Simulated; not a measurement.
# TaGe2: a trial structure relaxed, part 3 of 3

Where does this trial cell of TaGe2 go when cell and atoms are let free?

DFT PBE, scalar-relativistic, plane waves, PAW.

### 5 Final relaxation

The end of the coarse run is made exact in the group found at a tolerance of 0.06 Å and reduced to its primitive cell.

Contents of input.yaml:

```yaml
crystal:
  lattice:
    - [4.7109988434, 0.0, 0.0]
    - [-2.3554994217, 4.0798446756, 0.0]
    - [0.0, 0.0, 2.690806229]
  atoms:
    - { symbol: Ta, position: [0.0, 0.0, 0.0] }
    - { symbol: Ge, position: [0.6666666667, 0.3333333333, 0.5] }
    - { symbol: Ge, position: [0.3333333333, 0.6666666667, 0.5] }
basis:
  ecutwfc: 420
kpoints:
  mp_grid: { grid: [12, 12, 18] }
hamiltonian:
  xc: pbe
scf:
  occupations: { method: gaussian, width: 0.1 }
output:
  forces: true
  stress: true
  eigenvalues: true
  write_density: true
  write_potential: true
  elf: true
  volumetric_format: npy
relax:
  adjacent_minimum: "off"
  f_tol: 0.01
  max_steps: 80
  cell: { stress_tol: 0.05 }
```

Run with:

```console
dft run input.yaml --threads 1 --pin off --max-ram 2560MiB --backend cpu --events-out ev --progress --plain --runs-dir out
```

The program printed:

```text
Warning: RAYON_NUM_THREADS=1 ignored (pool sized by the plan → 1); use --threads N
Engine: dft, x86_64-unknown-linux-gnu
Pseudopotentials: kind: paw
Pseudopotential: Ta, paw, valence charge 13, recommended cutoff 420 eV (normal), Ta.paw
Pseudopotential: Ge, paw, valence charge 14, recommended cutoff 420 eV (normal), Ge.paw
Functional definition: PBE
  parameter kappa = 0.804
  parameter beta = 0.06672455060314922
  exchange = pbe_x(kappa = kappa, mu = beta*pi^2/3)
  correlation = pbe_c(beta = beta)
Crystal: 3 atoms, lattice volume = 51.718 Å³
Basis set: ecut = 420 eV, 1023 PW (Γ), exchange–correlation on 64×64×36 points (8 copies of the dense FFT grid, shifted against one another)
Bands: 25, of which v1, the nominal top of the filled ones, is band 21 counted from 1 (20 counted from 0)
Symmetry: 24 space group operations
Space group: P6/mmm (ITA 191), of the structure as read, at distance tolerance 3.7e-5 Å
k-points: 190 of 2592
Non-local potential: Ta, projectors of the file, l = 0: 3, l = 1: 2, l = 2: 2, l = 3: 1
Non-local potential: Ge, projectors of the file, l = 0: 2, l = 1: 2, l = 2: 3, l = 3: 1
PAW form: soft (Blöchl's): semilocal exchange-correlation on the pseudo side does not see the compensation charge
PAW one-centre angular grid: Ta, 590 points (default); XC on 64 Gauss nodes
PAW one-centre angular grid: Ge, 590 points (default); XC on 64 Gauss nodes
Initial density: superposition of atomic densities (neutral atoms: chi_scale 0, normalization atom), corrected by the library's trained network
Initial wavefunctions: pseudopotential atomic-orbital guess
Functional: x = pbe(κ = 0.804, μ = 0.2195149727645171), c = pbe(β = 0.06672455060314922)
SCF iter   1: F=—  HF=-18521.518200 eV  |F-HF|=—  |Δ(HF+E_count)|=         —  Δρ=4.29e-3  dr2=1.18e-2  ethr=1.77e-3  ⟨swp⟩=5.3  Hψ=21095  notcnv=0
preconditioner: auto → none  [metal: Δε(μ)=0.015 eV  Ē_g=19.160 eV  σ=0.100 eV  W_gap=0.09  n_scr=8 (ndim 8)  ℏωp=29.7 eV  f_vac=0.000  D(μ)=1.90/eV (n_scr^D=8)  sad-step TF]
SCF iter   2: F=—  HF=-18521.516751 eV  |F-HF|=—  |Δ(HF+E_count)|=   1.45e-3  Δρ=2.72e-3  dr2=5.53e-3  ethr=2.88e-5  ⟨swp⟩=1.1  Hψ=6317  notcnv=0
SCF iter   3: F=—  HF=-18521.515621 eV  |F-HF|=—  |Δ(HF+E_count)|=   1.13e-3  Δρ=2.92e-4  dr2=5.77e-5  ethr=1.35e-5  ⟨swp⟩=2.0  Hψ=5510  notcnv=0
SCF iter   4: F=—  HF=-18521.515657 eV  |F-HF|=—  |Δ(HF+E_count)|=   3.53e-5  Δρ=1.12e-4  dr2=5.20e-6  ethr=1.41e-7  ⟨swp⟩=2.0  Hψ=8422  notcnv=0
SCF iter   5: F=—  HF=-18521.515656 eV  |F-HF|=—  |Δ(HF+E_count)|=   2.55e-8  Δρ=3.38e-5  dr2=3.63e-7  ethr=1.27e-8  ⟨swp⟩=2.0  Hψ=7859  notcnv=0
SCF iter   6: F=-18521.515656 eV  HF=-18521.515656 eV  |F-HF|=3.60e-9  |Δ(HF+E_count)|=   1.23e-7  Δρ=6.07e-6  dr2=6.40e-9  ethr=2.44e-10  ⟨swp⟩=9.3  Hψ=31890  notcnv=0
SCF 1 converged in 6 iterations: F = -18521.515656 eV  dr2 = 6.40e-9
relax step   1: F+E_penalty+E_count = -18521.51565637 eV  Δ(F+E_penalty+E_count) = +0.000e0 eV  max|allowed force component| = 2.961e-16 eV/Å  Δτ_max = 0.0000 Å  P = +0.139 GPa  Ω = 51.718 Å³  (6 SCF iters, dr2 threshold 1.00e-7 eV, accepted)
Crystal: 3 atoms, lattice volume = 51.497 Å³
Basis set: ecut = 420 eV, 999 PW (Γ), exchange–correlation on 64×64×36 points (8 copies of the dense FFT grid, shifted against one another)
Initial density: handed on by an earlier stage of this run
Initial wavefunctions: those handed on with the density
iter 1 solved again at ethr=1.37e-5 eV; its pass at ethr=3.10e-3 eV (dr2=5.60e-3 eV) is discarded
SCF iter   1: F=—  HF=-18521.523811 eV  |F-HF|=—  |Δ(HF+E_count)|=         —  Δρ=2.57e-3  dr2=4.93e-3  ethr=1.37e-5  ⟨swp⟩=1.1  Hψ=23926  notcnv=0
preconditioner: auto → none  [metal: Δε(μ)=0.013 eV  Ē_g=19.188 eV  σ=0.100 eV  W_gap=0.07  n_scr=8 (ndim 8)  ℏωp=29.7 eV  f_vac=0.000  D(μ)=1.68/eV (n_scr^D=8)]
SCF iter   2: F=—  HF=-18521.522303 eV  |F-HF|=—  |Δ(HF+E_count)|=   1.51e-3  Δρ=7.42e-4  dr2=2.54e-4  ethr=1.20e-5  ⟨swp⟩=2.0  Hψ=5232  notcnv=0
SCF iter   3: F=—  HF=-18521.522275 eV  |F-HF|=—  |Δ(HF+E_count)|=   2.89e-5  Δρ=1.77e-4  dr2=7.06e-6  ethr=6.19e-7  ⟨swp⟩=2.0  Hψ=8114  notcnv=0
iter 4 did not close the SCF: its close was put off for the readings that it lacked (scf_convergence_deferred on its scf_iter line)
SCF iter   4: F=-18521.522276 eV  HF=-18521.522276 eV  |F-HF|=7.15e-8  |Δ(HF+E_count)|=   1.35e-6  Δρ=3.05e-5  dr2=1.70e-7  ethr=1.72e-8  ⟨swp⟩=2.2  Hψ=6391  notcnv=0
iter 5 did not close the SCF: its close was put off for the readings that it lacked (scf_convergence_deferred on its scf_iter line)
SCF iter   5: F=-18521.522276 eV  HF=-18521.522276 eV  |F-HF|=4.13e-8  |Δ(HF+E_count)|=   3.62e-8  Δρ=8.16e-6  dr2=2.04e-8  ethr=4.15e-10  ⟨swp⟩=2.0  Hψ=7900  notcnv=0
SCF iter   6: F=-18521.522276 eV  HF=-18521.522276 eV  |F-HF|=9.46e-11  |Δ(HF+E_count)|=   1.30e-8  Δρ=1.49e-6  dr2=4.23e-10  ethr=4.97e-11  ⟨swp⟩=5.0  Hψ=26529  notcnv=0
the search or the solves at the SCF's close seem to have found levels that the self-consistency loop had missed (the run counts 1). By its estimate they hold under 1e-12 electrons; where the run keeps them, the occupations were computed again with them
SCF 2 converged in 6 iterations: F = -18521.522276 eV  dr2 = 4.23e-10
relax step   2: F+E_penalty+E_count = -18521.52227598 eV  Δ(F+E_penalty+E_count) = -6.620e-3 eV  max|allowed force component| = 1.604e-16 eV/Å  Δτ_max = 0.0000 Å  P = +0.173 GPa  Ω = 51.497 Å³  energy of the carried Pulay correction = +7.350e-5 eV  (6 SCF iters, dr2 threshold 3.00e-7 eV, accepted)
Crystal: 3 atoms, lattice volume = 51.670 Å³
iter 1 solved again at ethr=3.61e-7 eV; its pass at ethr=3.10e-3 eV (dr2=1.48e-4 eV) is discarded
SCF iter   1: F=—  HF=-18521.524116 eV  |F-HF|=—  |Δ(HF+E_count)|=         —  Δρ=7.68e-4  dr2=3.39e-4  ethr=3.61e-7  ⟨swp⟩=2.8  Hψ=23688  notcnv=0
eigensolver tolerance schedule calibrated: the retry pair's looser diagonalisation under-reported the residual by θ = 0.56 (0.14/decade); ethr = c·dr2/N_el runs at the constant in force after the calibration composes with the one it found (an armed cap, an earlier calibration), c = 4.9e-2
preconditioner: auto → none  [metal: Δε(μ)=0.017 eV  Ē_g=19.168 eV  σ=0.100 eV  W_gap=0.10  n_scr=8 (ndim 8)  ℏωp=29.7 eV  f_vac=0.000  D(μ)=1.76/eV (n_scr^D=8)]
SCF iter   2: F=—  HF=-18521.524000 eV  |F-HF|=—  |Δ(HF+E_count)|=   1.15e-4  Δρ=2.26e-4  dr2=2.06e-5  ethr=3.61e-7  ⟨swp⟩=2.0  Hψ=8593  notcnv=0
SCF iter   3: F=—  HF=-18521.524033 eV  |F-HF|=—  |Δ(HF+E_count)|=   3.24e-5  Δρ=5.16e-5  dr2=5.53e-7  ethr=2.44e-8  ⟨swp⟩=2.0  Hψ=8297  notcnv=0
iter 4 did not close the SCF: its close was put off for the readings that it lacked (scf_convergence_deferred on its scf_iter line)
SCF iter   4: F=-18521.524033 eV  HF=-18521.524033 eV  |F-HF|=2.65e-8  |Δ(HF+E_count)|=   1.40e-7  Δρ=1.19e-5  dr2=3.27e-8  ethr=6.58e-10  ⟨swp⟩=2.0  Hψ=7916  notcnv=0
iter 5 did not close the SCF: its close was put off for the readings that it lacked (scf_convergence_deferred on its scf_iter line)
SCF iter   5: F=-18521.524033 eV  HF=-18521.524033 eV  |F-HF|=9.79e-10  |Δ(HF+E_count)|=   2.90e-9  Δρ=2.91e-6  dr2=1.75e-9  ethr=3.89e-11  ⟨swp⟩=2.0  Hψ=7911  notcnv=0
SCF iter   6: F=-18521.524033 eV  HF=-18521.524033 eV  |F-HF|=1.82e-11  |Δ(HF+E_count)|=  4.07e-10  Δρ=5.55e-7  dr2=5.49e-11  ethr=2.09e-12  ⟨swp⟩=4.1  Hψ=25587  notcnv=0
SCF 3 converged in 6 iterations: F = -18521.524033 eV  dr2 = 5.49e-11
relax step   3: F+E_penalty+E_count = -18521.52403297 eV  Δ(F+E_penalty+E_count) = -1.757e-3 eV  max|allowed force component| = 1.480e-16 eV/Å  Δτ_max = 0.0000 Å  P = -0.108 GPa  Ω = 51.670 Å³  energy of the carried Pulay correction = +2.018e-5 eV  (6 SCF iters, dr2 threshold 3.00e-7 eV, accepted)
Crystal: 3 atoms, lattice volume = 51.611 Å³
iter 1 solved again at ethr=4.68e-8 eV; its pass at ethr=3.10e-3 eV (dr2=1.92e-5 eV) is discarded
SCF iter   1: F=—  HF=-18521.524030 eV  |F-HF|=—  |Δ(HF+E_count)|=         —  Δρ=1.10e-4  dr2=1.92e-5  ethr=4.68e-8  ⟨swp⟩=2.0  Hψ=22533  notcnv=0
preconditioner: auto → none  [metal: Δε(μ)=0.014 eV  Ē_g=19.169 eV  σ=0.100 eV  W_gap=0.08  n_scr=8 (ndim 8)  ℏωp=29.7 eV  f_vac=0.000  D(μ)=1.77/eV (n_scr^D=8)]
SCF iter   2: F=—  HF=-18521.524064 eV  |F-HF|=—  |Δ(HF+E_count)|=   3.38e-5  Δρ=2.90e-5  dr2=6.62e-7  ethr=4.68e-8  ⟨swp⟩=2.0  Hψ=5363  notcnv=0
iter 3 did not close the SCF: its close was put off for the readings that it lacked (scf_convergence_deferred on its scf_iter line)
SCF iter   3: F=-18521.524064 eV  HF=-18521.524064 eV  |F-HF|=4.07e-9  |Δ(HF+E_count)|=   1.03e-7  Δρ=6.96e-6  dr2=1.70e-8  ethr=1.62e-9  ⟨swp⟩=2.8  Hψ=7921  notcnv=0
iter 4 did not close the SCF: its close was put off for the readings that it lacked (scf_convergence_deferred on its scf_iter line)
SCF iter   4: F=-18521.524064 eV  HF=-18521.524064 eV  |F-HF|=2.39e-9  |Δ(HF+E_count)|=   3.89e-9  Δρ=3.14e-6  dr2=1.99e-9  ethr=4.14e-11  ⟨swp⟩=2.0  Hψ=7897  notcnv=0
iter 5 did not close the SCF: its close was put off for the readings that it lacked (scf_convergence_deferred on its scf_iter line)
SCF iter   5: F=-18521.524064 eV  HF=-18521.524064 eV  |F-HF|=1.09e-11  |Δ(HF+E_count)|=   2.62e-9  Δρ=3.81e-7  dr2=3.85e-11  ethr=4.85e-12  ⟨swp⟩=2.5  Hψ=8766  notcnv=0
SCF iter   6: F=-18521.524064 eV  HF=-18521.524064 eV  |F-HF|=7.28e-12  |Δ(HF+E_count)|=  1.46e-11  Δρ=6.23e-8  dr2=7.58e-13  ethr=1.00e-12  ⟨swp⟩=4.1  Hψ=19396  notcnv=0
SCF 4 converged in 6 iterations: F = -18521.524064 eV  dr2 = 7.58e-13
relax step   4: F+E_penalty+E_count = -18521.52406407 eV  Δ(F+E_penalty+E_count) = -3.110e-5 eV  max|allowed force component| = 1.604e-16 eV/Å  Δτ_max = 0.0000 Å  P = +0.031 GPa  Ω = 51.611 Å³  energy of the carried Pulay correction = +3.724e-5 eV  (6 SCF iters, accepted)
Basis set: ecut = 420 eV, 999 PW (Γ), exchange–correlation on 64×64×40 points (8 copies of the dense FFT grid, shifted against one another)
Initial wavefunctions: pseudopotential atomic-orbital guess (no wavefunctions were taken with the density)
iter 1 solved again at ethr=2.20e-8 eV; its pass at ethr=3.10e-3 eV (dr2=9.00e-6 eV) is discarded
SCF iter   1: F=—  HF=-18521.523584 eV  |F-HF|=—  |Δ(HF+E_count)|=         —  Δρ=5.58e-4  dr2=3.34e-6  ethr=2.20e-8  ⟨swp⟩=3.8  Hψ=31698  notcnv=0
preconditioner: auto → none  [metal: Δε(μ)=0.012 eV  Ē_g=19.171 eV  σ=0.100 eV  W_gap=0.07  n_scr=8 (ndim 8)  ℏωp=29.7 eV  f_vac=0.000  D(μ)=1.77/eV (n_scr^D=8)]
SCF iter   2: F=—  HF=-18521.523939 eV  |F-HF|=—  |Δ(HF+E_count)|=   3.55e-4  Δρ=2.79e-4  dr2=8.35e-7  ethr=8.14e-9  ⟨swp⟩=1.0  Hψ=4750  notcnv=0
SCF iter   3: F=—  HF=-18521.524039 eV  |F-HF|=—  |Δ(HF+E_count)|=   9.97e-5  Δρ=2.68e-6  dr2=3.07e-9  ethr=2.04e-9  ⟨swp⟩=1.0  Hψ=4750  notcnv=0
SCF iter   4: F=—  HF=-18521.524039 eV  |F-HF|=—  |Δ(HF+E_count)|=   2.18e-9  Δρ=4.59e-7  dr2=1.25e-10  ethr=7.48e-12  ⟨swp⟩=2.0  Hψ=7911  notcnv=0
iter 5 did not close the SCF: its close was put off for the readings that it lacked (scf_convergence_deferred on its scf_iter line)
SCF iter   5: F=-18521.524039 eV  HF=-18521.524039 eV  |F-HF|=7.28e-12  |Δ(HF+E_count)|=  1.46e-11  Δρ=2.26e-7  dr2=1.40e-11  ethr=1.00e-12  ⟨swp⟩=1.0  Hψ=4761  notcnv=0
SCF iter   6: F=-18521.524039 eV  HF=-18521.524039 eV  |F-HF|=7.28e-12  |Δ(HF+E_count)|=  7.28e-12  Δρ=3.85e-8  dr2=2.40e-13  ethr=1.00e-12  ⟨swp⟩=4.0  Hψ=19337  notcnv=0
SCF 5 converged in 6 iterations: F = -18521.524039 eV  dr2 = 2.40e-13
relax step   5: F+E_penalty+E_count = -18521.52403906 eV  Δ(F+E_penalty+E_count) = +2.501e-5 eV  max|allowed force component| = 1.542e-16 eV/Å  Δτ_max = 0.0000 Å  P = +0.030 GPa  Ω = 51.611 Å³  stress off target by 4.95e-2 GPa  SCF on the basis re-selected at this cell (its energy is not comparable with the rows above)  (6 SCF iters)
basis re-selected at this cell: Δ(F+E_penalty+E_count) = +2.501e-5 eV, ΔP = -0.001 GPa vs the last step (what re-selecting the basis moved, of the pressure what is left beyond the Pulay correction that the steps carried, after the strain that the cell walked since its last selection, with what the two solves' SCF thresholds leave and, on support functions, any second-order correction that the steps lacked; it is no measure of the basis error at this ecutwfc). The dense FFT grid was sized anew with the basis: this SCF ran on 32×32×20 points, the steps before it on 32×32×18, so part of this shift can come from that change (see relax.cell in the input reference). This SCF's stress stands 4.95e-2 GPa from its target on what of the cell is left free (relax.cell.stress_tol is 5.00e-2 GPa) and its largest allowed force component is 1.54e-16 eV/Å (relax.f_tol is 1.00e-2 eV/Å): within both
SCF converged after 6 iterations
Free energy (F): -18521.524039 eV
Harris-Foulkes:  -18521.524039 eV  (|F-HF|=7.28e-12)
Internal energy: -18521.515205 eV  (E = F + TS)
E sigma→0 (E₀):  -18521.519622 eV
Entropy (-TS):   -0.008834 eV (-2.945 meV/atom)
Fermi energy:    15.400579 eV
--- Per-component energies (eV) ---
  E_band       = -272.612576
  E_kinetic    = 589.128886
  E_local      = -4653.305651  (includes V_loc(G=0)·N_el)
  E_nonlocal   = 849.363868
  E_hartree    = 2005.200305
  E_xc         = -370.548633
  E_vxc        = -334.567434  (∫ρ·V_xc dr)
  E_paw        = -12433.614099  (= ΣΔE_a)
  E_vpaw       = -733.633699  (= ΣTr[D̂ρ^β])
  E_aug_tail   = 0.000846  (compensation charges beyond the density's cutoff)
  E_ewald      = -4507.740727
  E_smearing   = -0.008834  (= −TS)
  E_closure    = -0.000000  (closes the sum)
  Σ components = -18521.524039   (vs F -18521.524039, Δ=0.00e0)
--- Forces (eV/Å), atoms counted from 1 ---
  atom   1  Ta    -0.00000000     0.00000000     0.00000000
  atom   2  Ge     0.00000000    -0.00000000     0.00000000
  atom   3  Ge     0.00000000     0.00000000     0.00000000
  max |Σ_I F_I| component: 3.70e-17 eV/Å
--- Stress (GPa, compression-positive) ---
        0.020952      -0.000000       0.000000
       -0.000000       0.020952       0.000000
        0.000000       0.000000       0.049521
  P = ⅓ Tr σ = 0.0305 GPa (0.305 kbar)
--- Band table (eV; the first three rows and the last of 190) ---
  k-point 0: bands = ["-52.9899", "-19.5601", "-19.5601", "-18.8063", "-9.5287", "-9.4460", "-9.3876", "-9.3876", "-9.3496", "-9.3496", "-9.3243", "-9.3243", "-9.3051", "-9.3051", "2.0565", "8.7276", "10.1190", "10.1190", "11.9004", "14.6121", "14.6121", "18.7644", "18.7644", "18.9763", "19.4276"]
  k-point 1: bands = ["-52.9872", "-19.5558", "-19.5558", "-18.8459", "-9.5228", "-9.4396", "-9.3874", "-9.3874", "-9.3523", "-9.3523", "-9.3243", "-9.3243", "-9.3071", "-9.3071", "2.1226", "8.7868", "10.1806", "10.1806", "12.0624", "14.5416", "14.5416", "18.7729", "18.7729", "18.8428", "19.3996"]
  k-point 2: bands = ["-52.9793", "-19.5433", "-19.5433", "-18.9588", "-9.5060", "-9.4212", "-9.3867", "-9.3867", "-9.3598", "-9.3598", "-9.3241", "-9.3241", "-9.3127", "-9.3127", "2.3199", "8.9648", "10.3647", "10.3647", "12.5265", "14.3340", "14.3340", "18.1428", "18.8260", "18.8260", "19.3039"]
  k-point 189: bands = ["-52.8986", "-20.0185", "-19.4175", "-19.4175", "-9.4480", "-9.4356", "-9.4039", "-9.4039", "-9.3764", "-9.3764", "-9.3642", "-9.2553", "-9.2553", "-9.2553", "7.6404", "7.6404", "10.8777", "10.8777", "12.4029", "14.5773", "14.7780", "14.7780", "16.9765", "16.9765", "20.7890"]
--- Relaxed structure (4 steps of the walk, 4 accepted, 1 SCFs on fresh bases) ---
  F+E_penalty+E_count = -18521.52403906 eV   max|allowed force component| = 1.542e-16 eV/Å   (the final SCF, on the basis selected at the relaxed cell)
  cell:  # Å, volume = 51.6113 Å³
    - [4.680270042909161, 0.0, 0.0]
    - [-2.3401350214545804, 4.053232753730619, 0.0]
    - [0.0, 0.0, 2.720649544155163]
  atoms:
    - { symbol: Ta, position: [-2.7421899648237997e-34, -4.1960855485163856e-35, 0.0] }
    - { symbol: Ge, position: [0.6666666666666666, 0.3333333333333333, 0.5] }
    - { symbol: Ge, position: [0.3333333333333333, 0.6666666666666666, 0.5] }
```

It took 22 s on 1 thread of AMD EPYC 9R45 (Zen 5), shared host; peak memory 0.53 GiB.

Relaxation path:

| step | energy from step 1 (eV/cell) | largest force component (eV/Å) | pressure (GPa) | volume (Å³) |
| --- | --- | --- | --- | --- |
| 1 | 0.0000 | 0.0000 | 0.14 | 51.72 |
| 2 | -0.0066 | 0.0000 | 0.17 | 51.50 |
| 3 | -0.0084 | 0.0000 | -0.11 | 51.67 |
| 4 | -0.0084 | 0.0000 | 0.03 | 51.61 |
| 5 | -0.0084 | 0.0000 | 0.03 | 51.61 |

Step 1 is the start. Step 5 repeats the geometry before it on a plane-wave basis chosen anew for that cell, so its energy need not be comparable with the rows above.

|  | before | after | change |
| --- | --- | --- | --- |
| a (Å) | 4.711 | 4.680 | -0.7 % |
| b (Å) | 4.711 | 4.680 | -0.7 % |
| c (Å) | 2.691 | 2.721 | +1.1 % |
| volume (Å³/atom) | 17.24 | 17.20 | -0.2 % |
| shortest distance (Å) | 2.691 | 2.702 | +0.4 % |
| space group (0.01 Å) | P6/mmm | P6/mmm | same |

The run keeps the 24 symmetry operations of the start, so it could not have lowered the symmetry.

Density in a lattice plane of the grid's cell (edges 4.68 and 4.68 Å, at 0.500 of the third edge), which holds Ge.

Ten even steps from '0' (0.20 e/Å³) to '9' (48.50 e/Å³):
```
000000000000000000000000
000000000000000000000000
000000000000000000000000
000000000000000000000000
000000002320000000000000
000000148730000000000000
000000279510000000000000
000000244100000000000000
000000110000000000000000
000000000000000000000000
000000000000000001100000
000000000000000144200000
000000000000001597200000
000000000000003784100000
000000000000002320000000
000000000000000000000000
000000000000000000000000
000000000000000000000000
000000000000000000000000
000000000000000000000000
```
Columns run along the first of these edges and rows up along the second, over one cell in 24 and 20 even steps from the bottom left corner. Atoms in the plane (fractional): Ge at (0.67, 0.33), Ge at (0.33, 0.67).

ELF in the same plane.

Ten even steps from '0' (0.01) to '9' (0.57):
```
776667887766667788766677
666788987666678998766677
667899876655678998766666
678998764223578998766666
779987520002578997777777
778875100002578877889887
777663000014677778999987
666652000136666778888887
666653112466666677777776
666665556666666665556666
667777777666666421135666
678888887766663100025666
778999987777641000036677
778898877887520000157887
777777779987520002578997
666666789987532246789987
666666789987655667899876
677666789987666678988766
777666788776666778876667
777666777666666677766677
```
Columns run along the first of these edges and rows up along the second, over one cell in 24 and 20 even steps from the bottom left corner. Atoms in the plane (fractional): Ge at (0.67, 0.33), Ge at (0.33, 0.67).

Both are smooth fields of the valence electrons: close to the nuclei they are not physical.


### 6 Changed: mixing.algorithm msr1, mixing.beta 0.05

Contents of input.yaml:

```yaml
crystal:
  lattice:
    - [4.6802700429, 0.0, 0.0]
    - [-2.3401350215, 4.0532327537, 0.0]
    - [0.0, 0.0, 2.7206495442]
  atoms:
    - { symbol: Ta, position: [0.0, 0.0, 0.0] }
    - { symbol: Ge, position: [0.6666666667, 0.3333333333, 0.5] }
    - { symbol: Ge, position: [0.3333333333, 0.6666666667, 0.5] }
basis:
  ecutwfc: 420
kpoints:
  mp_grid: { grid: [12, 12, 18] }
hamiltonian:
  xc: pbe
scf:
  occupations: { method: gaussian, width: 0.1 }
  mixing: { algorithm: msr1, beta: 0.05 }
output:
  forces: true
  eigenvalues: true
  stress: true
```

Run with:

```console
dft run input.yaml --threads 1 --pin off --max-ram 2560MiB --backend cpu --events-out ev --progress --plain --runs-dir out
```

The program printed (excerpt; [...] marks lines left out):

```text
Warning: RAYON_NUM_THREADS=1 ignored (pool sized by the plan → 1); use --threads N
[...]
[... 4 set-up lines as earlier in the session ...]
[...]
Crystal: 3 atoms, lattice volume = 51.611 Å³
[...]
Fermi energy:    15.400568 eV
[...]
--- Forces (eV/Å), atoms counted from 1 ---
  atom   1  Ta    -0.00000000     0.00000000     0.00000000
  atom   2  Ge     0.00000000    -0.00000000     0.00000000
  atom   3  Ge     0.00000000     0.00000000     0.00000000
[...]
--- Stress (GPa, compression-positive) ---
        0.020926      -0.000000       0.000000
       -0.000000       0.020926       0.000000
        0.000000       0.000000       0.049357
  P = ⅓ Tr σ = 0.0304 GPa (0.304 kbar)
--- Band table (eV; the first three rows and the last of 190) ---
[... band rows left out ...]
[...]
```

Run time: 4.9 s. Hardware: 1 thread of AMD EPYC 9R45 (Zen 5), shared host; peak memory 0.5 GiB.

| run | ending | energy change | pressure (GPa) | gap (eV) | force (eV/Å) | cycles | time |
| --- | --- | --- | --- | --- | --- | --- | --- |
| step 5 | converged | 0 | 0.0 | 0.00 | 0.00 | - | 22 s |
| variant | converged | 0.0 meV/atom | 0.0 | 0.00 | 0.00 | 7 | 4.9 s |

The changed mixing doesn't alter the result here (within 0.5 meV/atom).

### 7 Results

What follows sums up all 3 parts. Changes of volume or cell count from the first structure of part 1.

| quantity | value |
| --- | --- |
| symmetry at the end (tolerance 0.05 Å) | space group P6/mmm (No. 191) |
| conventional cell | a = 4.680 Å, b = 4.680 Å, c = 2.721 Å, α = 90.00°, β = 90.00°, γ = 120.00° |
| volume | 17.20 Å³/atom |
| energy over the elements | +0.23 eV/atom |
| gap on the mesh | none (metal) |

In words: The space group P6/mmm (No. 191) is kept, and the volume per atom grows by 8.3 % from the first guess. With a positive formation energy it can't be a ground state. No finished test with a distortion of lower symmetry is shown, so the end may be a saddle point. Spin-orbit coupling is left out for Ta.
